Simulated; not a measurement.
# Fe2As: magnetic order and moments

This session on Fe2As sets out to find which magnetic order is lowest.

Program: an electronic-structure code. Level of theory: DFT PBE, scalar-relativistic, plane waves, PAW. These are calculated values, not measurements.

### 1 The system as given

The structure is tetragonal, space group P4/nmm (No. 129). The conventional cell has a = 3.627 Å, b = 3.627 Å, c = 5.973 Å, α = 90.00°, β = 90.00°, γ = 90.00°. Fe (site symmetry -4m2) has 4 As at 2.41 Å and 8 Fe at 2.56 to 2.68 Å as nearest neighbours. Fe (site symmetry 4mm) has 5 As at 2.42 to 2.59 Å and 4 Fe at 2.68 Å as nearest neighbours. As (site symmetry 4mm) has 9 Fe at 2.41 to 2.59 Å as nearest neighbours.

As a file:

```cif
data_structure
_symmetry_space_group_name_H-M 'P4/nmm:1'
_symmetry_Int_Tables_number 129
_cell_length_a 3.6270
_cell_length_b 3.6270
_cell_length_c 5.9730
_cell_angle_alpha 90.000
_cell_angle_beta 90.000
_cell_angle_gamma 90.000
_cell_volume 78.58
loop_
_atom_site_label
_atom_site_type_symbol
_atom_site_symmetry_multiplicity
_atom_site_Wyckoff_symbol
_atom_site_fract_x
_atom_site_fract_y
_atom_site_fract_z
_atom_site_occupancy
Fe1 Fe 2 a 0.00000 0.00000 0.00000 1
Fe2 Fe 2 c 0.00000 0.50000 0.33000 1
As1 As 2 c 0.00000 0.50000 0.73500 1
```

The structure comes from the Crystallography Open Database; it is used as listed.

### 2 The base run, which the others are set against

The input, input.yaml:

```yaml
crystal:
  lattice:
    - [3.627, 0.0, 0.0]
    - [0.0, 3.627, 0.0]
    - [0.0, 0.0, 5.973]
  atoms:
    - { symbol: Fe, position: [0.0, 0.0, 0.0], spin: 1.16 }
    - { symbol: Fe, position: [0.5, 0.5, 0.0], spin: 1.16 }
    - { symbol: Fe, position: [0.0, 0.5, 0.33], spin: 2.6 }
    - { symbol: Fe, position: [0.5, 0.0, 0.67], spin: 2.6 }
    - { symbol: As, position: [0.0, 0.5, 0.735] }
    - { symbol: As, position: [0.5, 0.0, 0.265] }
basis:
  ecutwfc: 420
kpoints:
  mp_grid: { grid: [10, 10, 6] }
hamiltonian:
  xc: pbe
scf:
  occupations: { method: gaussian, width: 0.1 }
output:
  forces: true
  stress: true
  eigenvalues: true
  populations: true
  write_density: true
  write_potential: true
  elf: true
  volumetric_format: npy
magnetization:
  spin_polarized: true
```

Its results, from an earlier run: -4605.7502 eV/atom at zero smearing, pressure -3.83 GPa, largest force 0.286 eV/Å, no gap on the mesh, site moments Fe +1.04 (×2), Fe +2.35 (×2), As -0.05 (×2) μB, in 19 SCF cycles and 2.1 min.

### 3 Relaxing from the start: no spin polarisation

The input, input.yaml:

```yaml
crystal:
  lattice:
    - [3.627, 0.0, 0.0]
    - [0.0, 3.627, 0.0]
    - [0.0, 0.0, 5.973]
  atoms:
    - { symbol: Fe, position: [0.0, 0.0, 0.0] }
    - { symbol: Fe, position: [0.5, 0.5, 0.0] }
    - { symbol: Fe, position: [0.0, 0.5, 0.33] }
    - { symbol: Fe, position: [0.5, 0.0, 0.67] }
    - { symbol: As, position: [0.0, 0.5, 0.735] }
    - { symbol: As, position: [0.5, 0.0, 0.265] }
basis:
  ecutwfc: 420
kpoints:
  mp_grid: { grid: [10, 10, 6] }
hamiltonian:
  xc: pbe
scf:
  occupations: { method: gaussian, width: 0.1 }
  lower_state_search: "off"
output:
  forces: true
  stress: true
  eigenvalues: true
relax:
  adjacent_minimum: "off"
  f_tol: 0.01
  max_steps: 60
  cell: { stress_tol: 0.05 }
```

The run is started by

```bash
dft run input.yaml --threads 1 --pin off --max-ram 2560MiB --backend cpu --events-out ev --progress --plain --runs-dir out
```

Standard output:

```text
Warning: RAYON_NUM_THREADS=1 ignored (pool sized by the plan → 1); use --threads N
Engine: dft, aarch64-unknown-linux-gnu
Pseudopotentials: kind: paw
Pseudopotential: Fe, paw, valence charge 16, recommended cutoff 420 eV (normal), Fe.paw
Pseudopotential: As, paw, valence charge 15, recommended cutoff 420 eV (normal), As.paw
Functional definition: PBE
  parameter kappa = 0.804
  parameter beta = 0.06672455060314922
  exchange = pbe_x(kappa = kappa, mu = beta*pi^2/3)
  correlation = pbe_c(beta = beta)
Crystal: 6 atoms, lattice volume = 78.576 Å³
Basis set: ecut = 420 eV, 1523 PW (Γ), exchange–correlation on 50×50×80 points (8 copies of the dense FFT grid, shifted against one another)
Bands: 57, of which v1, the nominal top of the filled ones, is band 47 counted from 1 (46 counted from 0)
Symmetry: 16 space group operations
Space group: P4/nmm (ITA 129), of the structure as read, at distance tolerance 4.3e-5 Å
k-points: 84 of 600
Non-local potential: Fe, projectors of the file, l = 0: 3, l = 1: 2, l = 2: 3, l = 3: 1
Non-local potential: As, projectors of the file, l = 0: 2, l = 1: 2, l = 2: 3, l = 3: 1
PAW form: soft (Blöchl's): semilocal exchange-correlation on the pseudo side does not see the compensation charge
PAW one-centre angular grid: Fe, 590 points (default); XC on 64 Gauss nodes
PAW one-centre angular grid: As, 590 points (default); XC on 64 Gauss nodes
Initial density: superposition of atomic densities (neutral atoms: chi_scale 0, normalization atom), corrected by the library's trained network
Initial wavefunctions: pseudopotential atomic-orbital guess
Functional: x = pbe(κ = 0.804, μ = 0.2195149727645171), c = pbe(β = 0.06672455060314922)
SCF iter   1: F=—  HF=-27633.543845 eV  |F-HF|=—  |Δ(HF+E_count)|=         —  Δρ=5.21e-3  dr2=5.58e-3  ethr=1.77e-3  ⟨swp⟩=5.6  Hψ=15660  notcnv=0  defer=3
preconditioner: auto → Kerker (q_TF=auto, 2.811 Å⁻¹)  [metal: Δε(μ)=0.005 eV  Ē_g=5.642 eV  σ=0.100 eV  W_gap=0.03  n_scr=36 (ndim 8)  ℏωp=27.1 eV  f_vac=0.000  D(μ)=17.07/eV (n_scr^D=310)]
SCF iter   2: F=—  HF=-27633.544051 eV  |F-HF|=—  |Δ(HF+E_count)|=   2.06e-4  Δρ=2.85e-3  dr2=2.21e-3  ethr=5.94e-6  ⟨swp⟩=2.0  Hψ=8180  notcnv=0  defer=4
SCF iter   3: F=—  HF=-27633.544205 eV  |F-HF|=—  |Δ(HF+E_count)|=   1.53e-4  Δρ=1.05e-3  dr2=2.62e-4  ethr=2.35e-6  ⟨swp⟩=1.6  Hψ=5488  notcnv=0  defer=4
SCF iter   4: F=—  HF=-27633.544159 eV  |F-HF|=—  |Δ(HF+E_count)|=   4.54e-5  Δρ=2.43e-4  dr2=4.69e-5  ethr=2.79e-7  ⟨swp⟩=1.3  Hψ=4724  notcnv=0  defer=4
SCF iter   5: F=—  HF=-27633.544112 eV  |F-HF|=—  |Δ(HF+E_count)|=   4.72e-5  Δρ=1.49e-4  dr2=9.82e-6  ethr=4.99e-8  ⟨swp⟩=2.0  Hψ=5632  notcnv=0  defer=4
SCF iter   6: F=—  HF=-27633.544110 eV  |F-HF|=—  |Δ(HF+E_count)|=   1.38e-6  Δρ=5.11e-5  dr2=2.51e-6  ethr=1.04e-8  ⟨swp⟩=1.7  Hψ=5247  notcnv=0  defer=4
SCF iter   7: F=—  HF=-27633.544111 eV  |F-HF|=—  |Δ(HF+E_count)|=   9.61e-8  Δρ=2.40e-5  dr2=4.59e-7  ethr=2.67e-9  ⟨swp⟩=1.0  Hψ=4613  notcnv=0  defer=4
SCF iter   8: F=-27633.544111 eV  HF=-27633.544111 eV  |F-HF|=3.22e-8  |Δ(HF+E_count)|=   3.77e-8  Δρ=6.05e-6  dr2=5.23e-8  ethr=1.06e-10  ⟨swp⟩=7.5  Hψ=19469  notcnv=0
SCF 1 converged in 8 iterations: F = -27633.544111 eV  dr2 = 5.23e-8
relax step   1: F+E_penalty+E_count = -27633.54411058 eV  Δ(F+E_penalty+E_count) = +0.000e0 eV  max|allowed force component| = 2.022e-1 eV/Å  Δτ_max = 0.0000 Å  P = -12.187 GPa  Ω = 78.576 Å³  (8 SCF iters, dr2 threshold 1.00e-7 eV, accepted)
Crystal: 6 atoms, lattice volume = 74.301 Å³
Basis set: ecut = 420 eV, 1471 PW (Γ), exchange–correlation on 50×50×80 points (8 copies of the dense FFT grid, shifted against one another)
Initial density: handed on by an earlier stage of this run
Initial wavefunctions: those handed on with the density
iter 1 solved again at ethr=9.92e-4 eV; its pass at ethr=3.10e-3 eV (dr2=9.33e-1 eV) is discarded
SCF iter   1: F=—  HF=-27633.826309 eV  |F-HF|=—  |Δ(HF+E_count)|=         —  Δρ=2.77e-2  dr2=9.34e-1  ethr=9.92e-4  ⟨swp⟩=1.0  Hψ=20088  notcnv=0
preconditioner: auto → Kerker (q_TF=auto, 2.837 Å⁻¹)  [metal: Δε(μ)=0.002 eV  Ē_g=5.976 eV  σ=0.100 eV  W_gap=0.01  n_scr=36 (ndim 8)  ℏωp=27.9 eV  f_vac=0.000  D(μ)=15.86/eV (n_scr^D=302)]
SCF iter   2: F=—  HF=-27633.805063 eV  |F-HF|=—  |Δ(HF+E_count)|=   2.12e-2  Δρ=1.38e-2  dr2=2.87e-1  ethr=9.92e-4  ⟨swp⟩=1.7  Hψ=4890  notcnv=0
SCF iter   3: F=—  HF=-27633.793568 eV  |F-HF|=—  |Δ(HF+E_count)|=   1.15e-2  Δρ=2.80e-3  dr2=1.34e-2  ethr=3.05e-4  ⟨swp⟩=1.0  Hψ=4793  notcnv=0
SCF iter   4: F=—  HF=-27633.792249 eV  |F-HF|=—  |Δ(HF+E_count)|=   1.32e-3  Δρ=1.54e-3  dr2=1.59e-3  ethr=1.42e-5  ⟨swp⟩=1.3  Hψ=4841  notcnv=0
SCF iter   5: F=—  HF=-27633.791940 eV  |F-HF|=—  |Δ(HF+E_count)|=   3.08e-4  Δρ=4.69e-4  dr2=1.84e-4  ethr=1.69e-6  ⟨swp⟩=2.0  Hψ=6922  notcnv=0
SCF iter   6: F=—  HF=-27633.791931 eV  |F-HF|=—  |Δ(HF+E_count)|=   9.54e-6  Δρ=2.32e-4  dr2=3.53e-5  ethr=1.96e-7  ⟨swp⟩=2.0  Hψ=7363  notcnv=0
SCF iter   7: F=—  HF=-27633.791928 eV  |F-HF|=—  |Δ(HF+E_count)|=   2.49e-6  Δρ=1.05e-4  dr2=1.06e-5  ethr=3.76e-8  ⟨swp⟩=2.1  Hψ=7108  notcnv=0
SCF iter   8: F=—  HF=-27633.791928 eV  |F-HF|=—  |Δ(HF+E_count)|=   5.12e-7  Δρ=5.28e-5  dr2=2.04e-6  ethr=1.13e-8  ⟨swp⟩=1.8  Hψ=6949  notcnv=0
SCF iter   9: F=—  HF=-27633.791928 eV  |F-HF|=—  |Δ(HF+E_count)|=   7.96e-8  Δρ=2.94e-5  dr2=6.49e-7  ethr=6.38e-10  ⟨swp⟩=5.3  Hψ=19955  notcnv=0
SCF iter  10: F=-27633.791928 eV  HF=-27633.791928 eV  |F-HF|=1.06e-10  |Δ(HF+E_count)|=   5.45e-8  Δρ=2.32e-6  dr2=4.12e-9  ethr=6.38e-10  ⟨swp⟩=5.0  Hψ=18299  notcnv=0
SCF 2 converged in 10 iterations: F = -27633.791928 eV  dr2 = 4.12e-9
relax step   2: F+E_penalty+E_count = -27633.79192776 eV  Δ(F+E_penalty+E_count) = -2.478e-1 eV  max|allowed force component| = 1.018e-1 eV/Å  Δτ_max = 0.0272 Å  P = -2.905 GPa  Ω = 74.301 Å³  energy of the carried Pulay correction = +1.561e-3 eV  (10 SCF iters, dr2 threshold 6.00e-7 eV, accepted)
Crystal: 6 atoms, lattice volume = 73.063 Å³
Basis set: ecut = 420 eV, 1439 PW (Γ), exchange–correlation on 50×50×80 points (8 copies of the dense FFT grid, shifted against one another)
iter 1 solved again at ethr=1.02e-4 eV; its pass at ethr=3.10e-3 eV (dr2=9.60e-2 eV) is discarded
SCF iter   1: F=—  HF=-27633.809721 eV  |F-HF|=—  |Δ(HF+E_count)|=         —  Δρ=9.52e-3  dr2=9.61e-2  ethr=1.02e-4  ⟨swp⟩=1.0  Hψ=20293  notcnv=0
preconditioner: auto → Kerker (q_TF=auto, 2.845 Å⁻¹)  [metal: Δε(μ)=0.003 eV  Ē_g=6.070 eV  σ=0.100 eV  W_gap=0.02  n_scr=36 (ndim 8)  ℏωp=28.2 eV  f_vac=0.000  D(μ)=15.60/eV (n_scr^D=294)]
SCF iter   2: F=—  HF=-27633.807552 eV  |F-HF|=—  |Δ(HF+E_count)|=   2.17e-3  Δρ=4.62e-3  dr2=2.70e-2  ethr=1.02e-4  ⟨swp⟩=1.0  Hψ=4788  notcnv=0
SCF iter   3: F=—  HF=-27633.806606 eV  |F-HF|=—  |Δ(HF+E_count)|=   9.46e-4  Δρ=8.19e-4  dr2=1.10e-3  ethr=2.87e-5  ⟨swp⟩=1.0  Hψ=4788  notcnv=0
SCF iter   4: F=—  HF=-27633.806506 eV  |F-HF|=—  |Δ(HF+E_count)|=   9.97e-5  Δρ=4.22e-4  dr2=1.38e-4  ethr=1.17e-6  ⟨swp⟩=1.7  Hψ=5852  notcnv=0
SCF iter   5: F=—  HF=-27633.806514 eV  |F-HF|=—  |Δ(HF+E_count)|=   7.82e-6  Δρ=1.36e-4  dr2=1.54e-5  ethr=1.46e-7  ⟨swp⟩=2.0  Hψ=7066  notcnv=0
SCF iter   6: F=—  HF=-27633.806510 eV  |F-HF|=—  |Δ(HF+E_count)|=   3.62e-6  Δρ=6.63e-5  dr2=3.37e-6  ethr=1.64e-8  ⟨swp⟩=2.0  Hψ=7728  notcnv=0
SCF iter   7: F=—  HF=-27633.806510 eV  |F-HF|=—  |Δ(HF+E_count)|=   1.32e-7  Δρ=3.37e-5  dr2=1.29e-6  ethr=3.59e-9  ⟨swp⟩=2.0  Hψ=7676  notcnv=0
SCF iter   8: F=-27633.806510 eV  HF=-27633.806510 eV  |F-HF|=1.25e-7  |Δ(HF+E_count)|=   6.43e-8  Δρ=1.50e-5  dr2=1.71e-7  ethr=6.38e-10  ⟨swp⟩=5.0  Hψ=19867  notcnv=0
SCF 3 converged in 8 iterations: F = -27633.806510 eV  dr2 = 1.71e-7
relax step   3: F+E_penalty+E_count = -27633.80651000 eV  Δ(F+E_penalty+E_count) = -1.458e-2 eV  max|allowed force component| = 8.184e-2 eV/Å  Δτ_max = 0.0058 Å  P = +0.619 GPa  Ω = 73.063 Å³  energy of the carried Pulay correction = +2.029e-3 eV  (8 SCF iters, dr2 threshold 6.00e-7 eV, accepted)
[... 11 lines left out ...]
relax step   4: F+E_penalty+E_count = -27633.80724496 eV  Δ(F+E_penalty+E_count) = -7.350e-4 eV  max|allowed force component| = 2.652e-2 eV/Å  Δτ_max = 0.0082 Å  P = +0.455 GPa  Ω = 73.154 Å³  energy of the carried Pulay correction = +1.995e-3 eV  (6 SCF iters, dr2 threshold 6.00e-7 eV, accepted)
[... 11 lines left out ...]
relax step   5: F+E_penalty+E_count = -27633.80744113 eV  Δ(F+E_penalty+E_count) = -1.962e-4 eV  max|allowed force component| = 1.818e-3 eV/Å  Δτ_max = 0.0015 Å  P = -0.010 GPa  Ω = 73.303 Å³  energy of the carried Pulay correction = +1.938e-3 eV  (6 SCF iters, dr2 threshold 6.00e-7 eV, accepted)
Basis set: ecut = 420 eV, 1439 PW (Γ), exchange–correlation on 48×48×80 points (8 copies of the dense FFT grid, shifted against one another)
Initial wavefunctions: pseudopotential atomic-orbital guess (no wavefunctions were taken with the density)
iter 1 solved again at ethr=1.41e-7 eV; its pass at ethr=3.10e-3 eV (dr2=1.33e-4 eV) is discarded
SCF iter   1: F=—  HF=-27633.805531 eV  |F-HF|=—  |Δ(HF+E_count)|=         —  Δρ=1.01e-4  dr2=1.20e-6  ethr=1.41e-7  ⟨swp⟩=3.1  Hψ=28465  notcnv=0
preconditioner: auto → Kerker (q_TF=auto, 2.844 Å⁻¹)  [metal: Δε(μ)=0.007 eV  Ē_g=6.047 eV  σ=0.100 eV  W_gap=0.04  n_scr=36 (ndim 8)  ℏωp=28.1 eV  f_vac=0.000  D(μ)=15.63/eV (n_scr^D=294)]
SCF iter   2: F=—  HF=-27633.805498 eV  |F-HF|=—  |Δ(HF+E_count)|=   3.31e-5  Δρ=7.29e-5  dr2=1.66e-6  ethr=1.28e-9  ⟨swp⟩=2.0  Hψ=8815  notcnv=0
SCF iter   3: F=—  HF=-27633.805498 eV  |F-HF|=—  |Δ(HF+E_count)|=   1.42e-7  Δρ=1.70e-5  dr2=8.54e-8  ethr=1.28e-9  ⟨swp⟩=2.6  Hψ=7978  notcnv=0
SCF iter   4: F=—  HF=-27633.805498 eV  |F-HF|=—  |Δ(HF+E_count)|=   4.46e-8  Δρ=6.30e-6  dr2=2.63e-8  ethr=9.09e-11  ⟨swp⟩=2.0  Hψ=7450  notcnv=0
SCF iter   5: F=—  HF=-27633.805498 eV  |F-HF|=—  |Δ(HF+E_count)|=   7.23e-9  Δρ=2.39e-6  dr2=8.08e-9  ethr=2.80e-11  ⟨swp⟩=2.0  Hψ=7418  notcnv=0
SCF iter   6: F=—  HF=-27633.805498 eV  |F-HF|=—  |Δ(HF+E_count)|=  9.31e-10  Δρ=1.10e-6  dr2=8.59e-10  ethr=8.59e-12  ⟨swp⟩=2.0  Hψ=5827  notcnv=0
SCF iter   7: F=—  HF=-27633.805498 eV  |F-HF|=—  |Δ(HF+E_count)|=  2.51e-10  Δρ=3.31e-7  dr2=1.43e-10  ethr=1.00e-12  ⟨swp⟩=2.1  Hψ=6912  notcnv=0
SCF iter   8: F=-27633.805498 eV  HF=-27633.805498 eV  |F-HF|=2.18e-11  |Δ(HF+E_count)|=  1.09e-11  Δρ=2.73e-7  dr2=2.65e-11  ethr=1.00e-12  ⟨swp⟩=4.1  Hψ=17030  notcnv=0
SCF 6 converged in 8 iterations: F = -27633.805498 eV  dr2 = 2.65e-11
relax step   6: F+E_penalty+E_count = -27633.80549831 eV  Δ(F+E_penalty+E_count) = +1.943e-3 eV  max|allowed force component| = 1.858e-3 eV/Å  Δτ_max = 0.0000 Å  P = +0.000 GPa  Ω = 73.303 Å³  stress off target by 4.66e-3 GPa  SCF on the basis re-selected at this cell (its energy is not comparable with the rows above)  (8 SCF iters)
basis re-selected at this cell: Δ(F+E_penalty+E_count) = +1.943e-3 eV, ΔP = +0.010 GPa vs the last step (what re-selecting the basis moved, of the pressure what is left beyond the Pulay correction that the steps carried, after the strain that the cell walked since its last selection, with what the two solves' SCF thresholds leave and, on support functions, any second-order correction that the steps lacked; it is no measure of the basis error at this ecutwfc). The dense FFT grid was sized anew with the basis: this SCF ran on 24×24×40 points, the steps before it on 25×25×40, so part of this shift can come from that change (see relax.cell in the input reference). This SCF's stress stands 4.66e-3 GPa from its target on what of the cell is left free (relax.cell.stress_tol is 5.00e-2 GPa) and its largest allowed force component is 1.86e-3 eV/Å (relax.f_tol is 1.00e-2 eV/Å): within both
SCF converged after 8 iterations
Free energy (F): -27633.805498 eV
Harris-Foulkes:  -27633.805498 eV  (|F-HF|=2.18e-11)
Internal energy: -27633.727350 eV  (E = F + TS)
E sigma→0 (E₀):  -27633.766424 eV
Entropy (-TS):   -0.078148 eV (-13.025 meV/atom)
Fermi energy:    18.535524 eV
--- Per-component energies (eV) ---
  E_band       = -1093.023049
  E_kinetic    = 1631.482048
  E_local      = -11352.441655  (includes V_loc(G=0)·N_el)
  E_nonlocal   = -466.837706
  E_hartree    = 5303.176399
  E_xc         = -635.203287
  E_vxc        = -773.358717  (∫ρ·V_xc dr)
  E_paw        = -9139.031309  (= ΣΔE_a)
  E_vpaw       = -738.223475  (= ΣTr[D̂ρ^β])
  E_aug_tail   = 0.003334  (compensation charges beyond the density's cutoff)
  E_ewald      = -12974.875174
  E_smearing   = -0.078148  (= −TS)
  E_closure    = -0.000000  (closes the sum)
  Σ components = -27633.805498   (vs F -27633.805498, Δ=0.00e0)
--- Forces (eV/Å), atoms counted from 1 ---
  atom   1  Fe     0.00000000     0.00000000    -0.00000000
  atom   2  Fe     0.00000000     0.00000000     0.00000000
  atom   3  Fe     0.00000000     0.00000000    -0.00141583
  atom   4  Fe     0.00000000     0.00000000     0.00141583
  atom   5  As     0.00000000     0.00000000     0.00185848
  atom   6  As     0.00000000     0.00000000    -0.00185848
  max |Σ_I F_I| component: 4.16e-17 eV/Å
--- Stress (GPa, compression-positive) ---
        0.002778       0.000000       0.000000
        0.000000       0.002778       0.000000
        0.000000       0.000000      -0.004664
  P = ⅓ Tr σ = 0.0003 GPa (0.003 kbar)
--- Band table (eV; the first three rows and the last of 84) ---
  k-point 0: bands = ["-68.3628", "-68.3101", "-68.2060", "-68.2060", "-34.5654", "-34.5232", "-34.5232", "-34.4745", "-34.4052", "-34.3536", "-34.3229", "-34.3229", "-34.2685", "-34.2685", "-34.2545", "-34.2545", "-17.5875", "-17.5840", "-17.5832", "-17.5816", "-17.5574", "-17.5574", "-17.5556", "-17.5556", "-17.5532", "-17.5521", "4.3788", "6.3422", "11.3795", "13.9411", "14.1901", "14.1901", "15.3195", "15.4095", "15.7991", "15.7991", "15.9593", "16.0708", "16.7580", "16.7580", "16.9572", "17.4294", "17.6629", "17.9655", "18.3556", "18.3556", "18.5224", "18.5224", "18.6363", "18.8055", "19.6168", "20.8613", "21.2894", "21.2894", "21.5586", "23.9034", "25.6753"]
  k-point 1: bands = ["-68.3628", "-68.3101", "-68.2070", "-68.2050", "-34.5656", "-34.5231", "-34.5231", "-34.4746", "-34.4029", "-34.3557", "-34.3234", "-34.3234", "-34.2674", "-34.2674", "-34.2552", "-34.2552", "-17.5873", "-17.5842", "-17.5831", "-17.5816", "-17.5577", "-17.5577", "-17.5554", "-17.5554", "-17.5531", "-17.5521", "4.4811", "6.1656", "11.5160", "13.7161", "14.2061", "14.2061", "15.4017", "15.4184", "15.8046", "15.8046", "15.9654", "16.3728", "16.7244", "16.7244", "16.7976", "17.3417", "17.7420", "17.8865", "18.0049", "18.0049", "18.6992", "18.8061", "18.9596", "18.9596", "19.6168", "20.6974", "21.2024", "21.2024", "22.0388", "23.7583", "25.5848"]
  k-point 2: bands = ["-68.3628", "-68.3101", "-68.2077", "-68.2042", "-34.5661", "-34.5230", "-34.5230", "-34.4745", "-34.3974", "-34.3607", "-34.3244", "-34.3244", "-34.2644", "-34.2644", "-34.2573", "-34.2573", "-17.5869", "-17.5846", "-17.5829", "-17.5819", "-17.5581", "-17.5581", "-17.5549", "-17.5549", "-17.5530", "-17.5520", "4.7754", "5.7315", "11.8960", "13.1384", "14.2404", "14.2404", "15.4368", "15.6369", "15.7929", "15.7929", "16.3545", "16.4282", "16.7024", "16.7328", "16.7328", "17.2269", "17.6271", "17.6271", "17.7023", "17.8391", "18.7944", "18.8174", "19.5644", "19.5644", "19.6168", "20.4760", "20.9003", "20.9003", "22.9512", "23.4434", "25.4508"]
  k-point 83: bands = ["-68.3350", "-68.3350", "-68.2066", "-68.2066", "-34.5693", "-34.5693", "-34.5183", "-34.5183", "-34.3732", "-34.3732", "-34.2897", "-34.2897", "-34.2702", "-34.2702", "-34.2627", "-34.2627", "-17.5847", "-17.5847", "-17.5777", "-17.5777", "-17.5583", "-17.5583", "-17.5577", "-17.5577", "-17.5489", "-17.5489", "6.8572", "6.8572", "12.2877", "12.2877", "13.2221", "13.2221", "14.0093", "14.0093", "15.6068", "15.6068", "16.2116", "16.2116", "16.4623", "16.4623", "17.5995", "17.5995", "17.6781", "17.6781", "17.7798", "17.7798", "18.5942", "18.5942", "18.6365", "18.6365", "18.9225", "18.9225", "19.9367", "19.9367", "24.6070", "24.6070", "25.0939"]
--- Relaxed structure (5 steps of the walk, 5 accepted, 1 SCFs on fresh bases) ---
  F+E_penalty+E_count = -27633.80549831 eV   max|allowed force component| = 1.858e-3 eV/Å   (the final SCF, on the basis selected at the relaxed cell)
  cell:  # Å, volume = 73.3032 Å³
    - [3.5774134123685073, -5.708125901686543e-34, 0.0]
    - [-2.03861639345948e-34, 3.5774134123685073, 0.0]
    - [0.0, 0.0, 5.727755905417707]
  atoms:
    - { symbol: Fe, position: [-1.670431380402035e-34, 7.23208288038298e-35, -1.9361833539559203e-19] }
    - { symbol: Fe, position: [0.49999999999999994, 0.49999999999999994, -1.9361833539559203e-19] }
    - { symbol: Fe, position: [9.762620484799972e-35, 0.49999999999999994, 0.3295654434309321] }
    - { symbol: Fe, position: [0.49999999999999994, 1.7561654413167085e-35, 0.6704345565690681] }
    - { symbol: As, position: [9.762620484799972e-35, 0.49999999999999994, 0.7305950198021433] }
    - { symbol: As, position: [0.49999999999999994, 1.7561654413167085e-35, 0.26940498019785675] }
```

Run time: 2.5 min. Hardware: 1 thread of Arm Neoverse V1, shared host; peak memory 0.55 GiB.

Step by step:

| step | energy from step 1 (eV/cell) | largest force component (eV/Å) | pressure (GPa) | volume (Å³) |
| --- | --- | --- | --- | --- |
| 1 | 0.0000 | 0.2022 | -12.19 | 78.58 |
| 2 | -0.2478 | 0.1018 | -2.90 | 74.30 |
| 3 | -0.2624 | 0.0818 | 0.62 | 73.06 |
| 4 | -0.2631 | 0.0265 | 0.45 | 73.15 |
| 5 | -0.2633 | 0.0018 | -0.01 | 73.30 |
| 6 | -0.2614 | 0.0019 | 0.00 | 73.30 |

Step 1 is the start. Step 6 repeats the geometry before it on a plane-wave basis chosen anew for that cell, so its energy need not be comparable with the rows above.

|  | before | after | change |
| --- | --- | --- | --- |
| a (Å) | 3.627 | 3.577 | -1.4 % |
| b (Å) | 3.627 | 3.577 | -1.4 % |
| c (Å) | 5.973 | 5.728 | -4.1 % |
| volume (Å³/atom) | 13.10 | 12.22 | -6.7 % |
| shortest distance (Å) | 2.407 | 2.297 | -4.6 % |
| space group (0.01 Å) | P4/nmm | P4/nmm | same |

Forces and stress were held to the start's 16 operations: a distortion of lower symmetry was not tested.

Result: -4605.6277 eV/atom at zero smearing, volume 12.22 Å³/atom and no gap on the mesh.

(Continued in part 2 of 3.)
